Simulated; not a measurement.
# C₄H₁₀Cd: a spread of methods and bases, part 2 of 2

Gaussian basis; the settings change from run to run. The steps go on from the part before.

### Step 6. B97/def2-mTZVP

Options: charge +1, multiplicity 2, atoms shaken by 0.15 Å, high accuracy.

Input file in.yaml:

```yaml
crystal:
  periodic: [false, false, false]
  atoms:
    - {symbol: C, position_ang: [-1.222292, 1.626827, 2.122884]}
    - {symbol: C, position_ang: [0.237175, 1.063125, 1.861996]}
    - {symbol: Cd, position_ang: [0.449390, -0.396611, -0.059345]}
    - {symbol: C, position_ang: [0.419935, -1.786022, -1.526871]}
    - {symbol: C, position_ang: [0.278731, -0.720568, -2.774259]}
    - {symbol: H, position_ang: [-1.436847, 2.258770, 1.426267]}
    - {symbol: H, position_ang: [-1.862512, 0.702199, 2.547935]}
    - {symbol: H, position_ang: [-0.828820, 2.315212, 3.166305]}
    - {symbol: H, position_ang: [0.995324, 0.490171, 2.742931]}
    - {symbol: H, position_ang: [0.919042, 1.812200, 1.715291]}
    - {symbol: H, position_ang: [1.297926, -2.232496, -1.353750]}
    - {symbol: H, position_ang: [-0.606874, -2.310045, -1.316316]}
    - {symbol: H, position_ang: [-0.767462, -0.538218, -2.780398]}
    - {symbol: H, position_ang: [1.178901, -0.348827, -2.749370]}
    - {symbol: H, position_ang: [0.143850, -1.671656, -3.398625]}
basis:
  gaussian: {orbitals: def2-mTZVP}
total_charge: 1
magnetization: {spin_polarized: true, initial_magnetization: 1}
hamiltonian: {xc: {name: B97}}
accuracy: high
output: {forces: true}
```

Command:

```console
dft run in.yaml --threads 2 --pin off --events-out ev --progress --plain --max-ram 32768MiB --backend cpu
```

The log of the run:

```text
Functional definition: B97
  name "B97"
  cite "Becke, J. Chem. Phys. 107, 8554 (1997) doi:10.1063/1.475007"
  parameter cx = 0.1943
  parameter cx0 = 0.8094
  parameter cx1 = 0.5073
  parameter cx2 = 0.7481
  parameter css0 = 0.1737
  parameter css1 = 2.3487
  parameter css2 = -2.4868
  parameter cos0 = 0.9454
  parameter cos1 = 0.7471
  parameter cos2 = -4.5961
  exchange = spin_sum(e_x_unif_s*poly(b97_u_x, cx0, cx1, cx2)) + cx*exact_x
  correlation = spin_sum(e_c_pw_same_spin*poly(b97_u_same, css0, css1, css2))
      + integral(e_c_pw_opposite_spin*poly(b97_u_opposite, cos0, cos1, cos2))
3169 factors; integrals over basis functions are off by at most 1.3e-8 eV
mean field evaluation 1: about -8833.0561 eV, gradient 7.7e1 eV
mean field evaluation 2: about -8754.3269 eV, gradient 1.3e2 eV
mean field evaluation 4: about -8857.1003 eV, gradient 3.1e1 eV
mean field evaluation 8: about -8863.5210 eV, gradient 8.2e-1 eV
mean field evaluation 16: about -8863.7322 eV, gradient 1.5e-2 eV
mean field evaluation 32: about -8863.7322 eV, gradient 1.3e-7 eV
mean field -8863.73216448 eV, -325.7361489912 hartree, gradient 4.6e-8 eV, S^2 0.769806; 0 other end points of the search recorded, 0 dependent functions left out
the calculation of the forces begins
reference -8863.73216781 eV, -325.7361491135 hartree; 27, 26 occupied and 112, 113 virtual orbitals, 3169 factors
Total energy: -8863.73216781 eV, -325.7361491135 hartree
Atom 0 at    -1.222292     1.626827     2.122884 Å, force     4.619107    -5.746178     8.564184 eV/Å
Atom 1 at     0.237175     1.063125     1.861996 Å, force     0.241274    -2.379648     2.814497 eV/Å
Atom 2 at     0.449390    -0.396611    -0.059345 Å, force    -0.175521     2.170304     3.290581 eV/Å
Atom 3 at     0.419935    -1.786022    -1.526871 Å, force    -5.986370     1.716428    -1.709675 eV/Å
Atom 4 at     0.278731    -0.720568    -2.774259 Å, force    -4.199680    -8.799141     1.539644 eV/Å
Atom 5 at    -1.436847     2.258770     1.426267 Å, force    -2.295579     3.569853    -4.273211 eV/Å
Atom 6 at    -1.862512     0.702199     2.547935 Å, force     0.719904     2.777782    -1.378955 eV/Å
Atom 7 at    -0.828820     2.315212     3.166305 Å, force    -1.593189    -1.685910    -2.633840 eV/Å
Atom 8 at     0.995324     0.490171     2.742931 Å, force    -3.113629     0.710690    -2.187313 eV/Å
Atom 9 at     0.919042     1.812200     1.715291 Å, force     1.518787     2.353148    -1.552368 eV/Å
Atom 10 at     1.297926    -2.232496    -1.353750 Å, force     3.144715    -2.354116     0.152662 eV/Å
Atom 11 at    -0.606874    -2.310045    -1.316316 Å, force     2.334566     0.319334    -0.373153 eV/Å
Atom 12 at    -0.767462    -0.538218    -2.780398 Å, force    -0.458311     2.440111    -0.029448 eV/Å
Atom 13 at     1.178901    -0.348827    -2.749370 Å, force     4.095682     3.526901    -1.339067 eV/Å
Atom 14 at     0.143850    -1.671656    -3.398625 Å, force     1.148244     1.380441    -0.884539 eV/Å
Dipole moment:    -0.041603     0.034545    -0.064964 e Å
```

Run time: 77 s. Hardware: 2 threads of AMD EPYC 7R13, shared host; peak memory 1.7 GiB.

Largest force 11.300 eV/Å, ⟨S²⟩ 0.770.

### Step 7. r2SCANh/ANO-RCC-VTZP

Input file in.yaml:

```yaml
crystal:
  periodic: [false, false, false]
  atoms:
    - {symbol: C, position_ang: [-0.919491, 1.628532, 2.290941]}
    - {symbol: C, position_ang: [0.415839, 0.985195, 1.930599]}
    - {symbol: Cd, position_ang: [0.359785, -0.350198, 0.268878]}
    - {symbol: C, position_ang: [0.305728, -1.687382, -1.391467]}
    - {symbol: C, position_ang: [0.273693, -1.018315, -2.761922]}
    - {symbol: H, position_ang: [-1.325890, 2.220363, 1.465999]}
    - {symbol: H, position_ang: [-1.677160, 0.883779, 2.550269]}
    - {symbol: H, position_ang: [-0.829538, 2.302645, 3.151054]}
    - {symbol: H, position_ang: [0.810617, 0.425843, 2.784830]}
    - {symbol: H, position_ang: [1.160252, 1.755726, 1.706002]}
    - {symbol: H, position_ang: [1.178141, -2.343595, -1.309582]}
    - {symbol: H, position_ang: [-0.568994, -2.332999, -1.263541]}
    - {symbol: H, position_ang: [-0.604239, -0.378118, -2.885760]}
    - {symbol: H, position_ang: [1.151677, -0.388876, -2.931979]}
    - {symbol: H, position_ang: [0.247779, -1.753398, -3.575121]}
basis:
  gaussian: {orbitals: ANO-RCC-VTZP}
hamiltonian: {xc: {name: r2SCANh}}
```

Command:

```console
dft run in.yaml --threads 2 --pin off --events-out ev --progress --plain --max-ram 32768MiB --backend cuda --devices 0, --max-vram 18GiB
```

The log of the run:

```text
Functional definition: r2SCANh
  name "r2SCANh"
  cite "Bursch, Neugebauer, Ehlert & Grimme, J. Chem. Phys. 156, 134105 (2022) doi:10.1063/5.0086040"
  cite "Furness, Kaplan, Ning, Perdew & Sun, J. Phys. Chem. Lett. 11, 8208 (2020) doi:10.1021/acs.jpclett.0c02405"
  cite "Furness, Kaplan, Ning, Perdew & Sun, J. Phys. Chem. Lett. 11, 9248 (2020) doi:10.1021/acs.jpclett.0c03077"
  parent r2scan
  parameter a = 0.1
  parameter k0 = 0.174
  parameter k1 = 0.065
  parameter a1 = 4.9479
  exchange = (1 - a)*r2scan_x(k0 = k0, k1 = k1, a1 = a1) + a*exact_x
  correlation = r2scan_c
2084 factors; their error is unknown
mean field evaluation 1: about -156509.3049 eV, gradient 9.1e1 eV
mean field evaluation 2: about -156481.6018 eV, gradient 1.3e2 eV
mean field evaluation 4: about -156529.1853 eV, gradient 8.2e0 eV
mean field evaluation 8: about -156529.2682 eV, gradient 4.3e-1 eV
mean field evaluation 16: about -156529.2838 eV, gradient 7.4e-4 eV
mean field -156529.28380376 eV, -5752.3450804290 hartree, gradient 2.8e-5 eV, S^2 0.000000; 0 other end points of the search recorded, 0 dependent functions left out
reference -156529.28382827 eV, -5752.3450813295 hartree; 41, 41 occupied and 287, 287 virtual orbitals, 2084 factors
Total energy: -156529.28382827 eV, -5752.3450813295 hartree
Relativity: scalar
```

Run time: 10 s. Hardware: 1 × H100 (card shared with other runs) with 2 threads of AMD EPYC 7R13, shared host; peak host memory 1.1 GiB.

### Step 8. B2PLYP/def2-TZVPD

Options: unrestricted orbitals.

in.yaml: that of step 7 with these lines changed.

```diff
@@ -19,3 +19,5 @@
 basis:
-  gaussian: {orbitals: ANO-RCC-VTZP}
-hamiltonian: {xc: {name: r2SCANh}}
+  gaussian: {orbitals: def2-TZVPD}
+magnetization: {spin_polarized: true, initial_magnetization: 0}
+hamiltonian: {xc: {name: B2PLYP}}
+output: {forces: true}
```

Same command.

The log of the run:

```text
Functional definition: B2PLYP
  name "B2PLYP"
  cite "Grimme, J. Chem. Phys. 124, 034108 (2006) doi:10.1063/1.2148954"
  cite "Becke, Phys. Rev. A 38, 3098 (1988) doi:10.1103/PhysRevA.38.3098"
  cite "Lee, Yang & Parr, Phys. Rev. B 37, 785 (1988) doi:10.1103/PhysRevB.37.785"
  parameter a = 0.53
  parameter c = 0.27
  exchange = (1 - a)*b88_x + a*exact_x
  correlation = (1 - c)*lyp_c + c*(mp2_os + mp2_ss)
2072 factors; integrals over basis functions are off by at most 8.7e-4 eV
mean field evaluation 1: about -8847.4802 eV, gradient 4.8e1 eV
mean field evaluation 2: about -8847.5603 eV, gradient 4.8e1 eV
mean field evaluation 4: about -8858.2747 eV, gradient 3.4e0 eV
mean field evaluation 8: about -8858.3157 eV, gradient 8.4e-2 eV
mean field evaluation 16: about -8858.3157 eV, gradient 2.5e-5 eV
mean field -8858.31571982 eV, -325.5370983212 hartree, gradient 5.0e-6 eV, S^2 0.000000; 0 other end points of the search recorded, 0 dependent functions left out
4 core orbitals not correlated: weight in the atoms' cores, before any rotation towards them, 1.000 or more for the frozen orbitals, at most 0.000 for the correlated occupied ones
reference -8858.31594835 eV, -325.5371067197 hartree; 23, 23 occupied and 251, 251 virtual orbitals, 2072 factors
second order -39.66316869 eV of doubles, -0.00000000 eV of singles
the calculation of the forces begins
Total energy: -8869.02500390 eV, -325.9306572522 hartree
Atom 0 at    -0.919491     1.628532     2.290941 Å, force    -0.215929     0.111816     0.068147 eV/Å
Atom 1 at     0.415839     0.985195     1.930599 Å, force     0.205196    -0.039826     0.016989 eV/Å
Atom 2 at     0.359785    -0.350198     0.268878 Å, force     0.004532    -0.005148     0.004044 eV/Å
Atom 3 at     0.305728    -1.687382    -1.391467 Å, force     0.002522    -0.159067     0.136348 eV/Å
Atom 4 at     0.273693    -1.018315    -2.761922 Å, force    -0.005259     0.100190    -0.231916 eV/Å
Atom 5 at    -1.325890     2.220363     1.465999 Å, force     0.022306    -0.028382     0.040785 eV/Å
Atom 6 at    -1.677160     0.883779     2.550269 Å, force     0.039170     0.036205    -0.011547 eV/Å
Atom 7 at    -0.829538     2.302645     3.151054 Å, force    -0.004631    -0.036326    -0.046165 eV/Å
Atom 8 at     0.810617     0.425843     2.784830 Å, force    -0.017099     0.024687    -0.035314 eV/Å
Atom 9 at     1.160252     1.755726     1.706002 Å, force    -0.032338    -0.031006     0.011433 eV/Å
Atom 10 at     1.178141    -2.343595    -1.309582 Å, force    -0.037016     0.027088    -0.005046 eV/Å
Atom 11 at    -0.568994    -2.332999    -1.263541 Å, force     0.037258     0.026982    -0.007437 eV/Å
Atom 12 at    -0.604239    -0.378118    -2.885760 Å, force     0.042296    -0.033606     0.006991 eV/Å
Atom 13 at     1.151677    -0.388876    -2.931979 Å, force    -0.042453    -0.033012     0.009023 eV/Å
Atom 14 at     0.247779    -1.753398    -3.575121 Å, force     0.001445     0.039407     0.043667 eV/Å
Dipole moment:     0.019942    -0.019089     0.014679 e Å
```

Run time: 11 s. Hardware: 1 × H100 (card shared with other runs) with 2 threads of AMD EPYC 7R13, shared host; peak host memory 1.8 GiB.

Largest force 0.253 eV/Å, dipole 0.15 D, ⟨S²⟩ 0.000.

### Step 9. RPBE/def2-TZVPD

Set apart from the defaults: density fitting with def2-universal-jkfit.

in.yaml: that of step 8 with these lines changed.

```diff
@@ -19,5 +19,3 @@
 basis:
-  gaussian: {orbitals: def2-TZVPD}
-magnetization: {spin_polarized: true, initial_magnetization: 0}
-hamiltonian: {xc: {name: B2PLYP}}
-output: {forces: true}
+  gaussian: {orbitals: def2-TZVPD, fitting: {mean_field: def2-universal-jkfit}}
+hamiltonian: {xc: {name: RPBE}}
```

Same command.

The log of the run:

```text
Functional definition: RPBE
  name "RPBE"
  cite "Hammer, Hansen & Nørskov, Phys. Rev. B 59, 7413 (1999) doi:10.1103/PhysRevB.59.7413"
  cite "Perdew, Burke & Ernzerhof, Phys. Rev. Lett. 77, 3865 (1996) doi:10.1103/PhysRevLett.77.3865"
  parameter kappa = 0.804
  parameter beta = 0.06672455060314922
  exchange = rpbe_x(kappa = kappa, mu = beta*pi^2/3)
  correlation = pbe_c(beta = beta)
735 factors; integrals over basis functions are off by at most 5.2e-1 eV
mean field evaluation 1: about -8851.8963 eV, gradient 1.1e2 eV
mean field evaluation 2: about -8735.8857 eV, gradient 2.0e2 eV
mean field evaluation 4: about -8879.3812 eV, gradient 8.7e0 eV
mean field evaluation 8: about -8879.5496 eV, gradient 2.7e-1 eV
mean field evaluation 16: about -8879.5498 eV, gradient 3.6e-5 eV
mean field -8879.54976748 eV, -326.3174351799 hartree, gradient 3.6e-5 eV, S^2 0.000000; 0 other end points of the search recorded, 0 dependent functions left out
reference -8879.54982561 eV, -326.3174373162 hartree; 27, 27 occupied and 251, 251 virtual orbitals, 735 factors
Total energy: -8879.54982561 eV, -326.3174373162 hartree
```

It took 6 s on 1 × H100 (card shared with other runs) with 2 threads of AMD EPYC 7R13, shared host; peak host memory 0.76 GiB.

### Step 10. The runs in one table

| level | charge | multiplicity | geometry | functions | energy (eV) | time |
| --- | --- | --- | --- | --- | --- | --- |
| HF/def2-mTZVP | 0 | 1 | relaxed | 139 | -8820.449 | 1.2 s |
| B3LYP/def2-mTZVP | -1 | 2 | relaxed | 139 | -8878.148 | 2 min |
| HF/def2-mTZVPP | 1 | 2 | relaxed | 159 | -8813.711 | 8.5 s |
| revPBE/STO-3G | 1 | 2 | relaxed | 57 | -151555.133 | 2.1 s |
| B97/def2-mTZVP | 1 | 2 | shaken | 139 | -8863.732 | 77 s |
| r2SCANh/ANO-RCC-VTZP | 0 | 1 | relaxed | 328 | -156529.284 | 10 s |
| B2PLYP/def2-TZVPD | 0 | 1 | relaxed | 278 | -8869.025 | 11 s |
| RPBE/def2-TZVPD | 0 | 1 | relaxed | 278 | -8879.550 | 6 s |

### Step 11. Results

What follows sums up all 2 parts.

| quantity | value |
| --- | --- |
| runs | 8 |
| quickest | HF/def2-mTZVP, 1.2 s |
| slowest | B3LYP/def2-mTZVP, 2 min |
| spread of total energies, same state and geometry | 147708.8 eV |

In words: B3LYP/def2-mTZVP took 97 times as long as HF/def2-mTZVP. The jobs differ in tasks and options as well as level. The totals spread over 147709 eV; they can't be compared across methods or bases. Some of these runs are scalar-relativistic and others not, which shifts the totals of all-electron atoms past neon by eV; core potentials, where a basis has them, take the core out of the total altogether. At the PBE0-D4/def2-TZVP geometry and in the same state, runs without warnings or point charges leave forces up to 0.25 eV/Å (B2PLYP/def2-TZVPD).
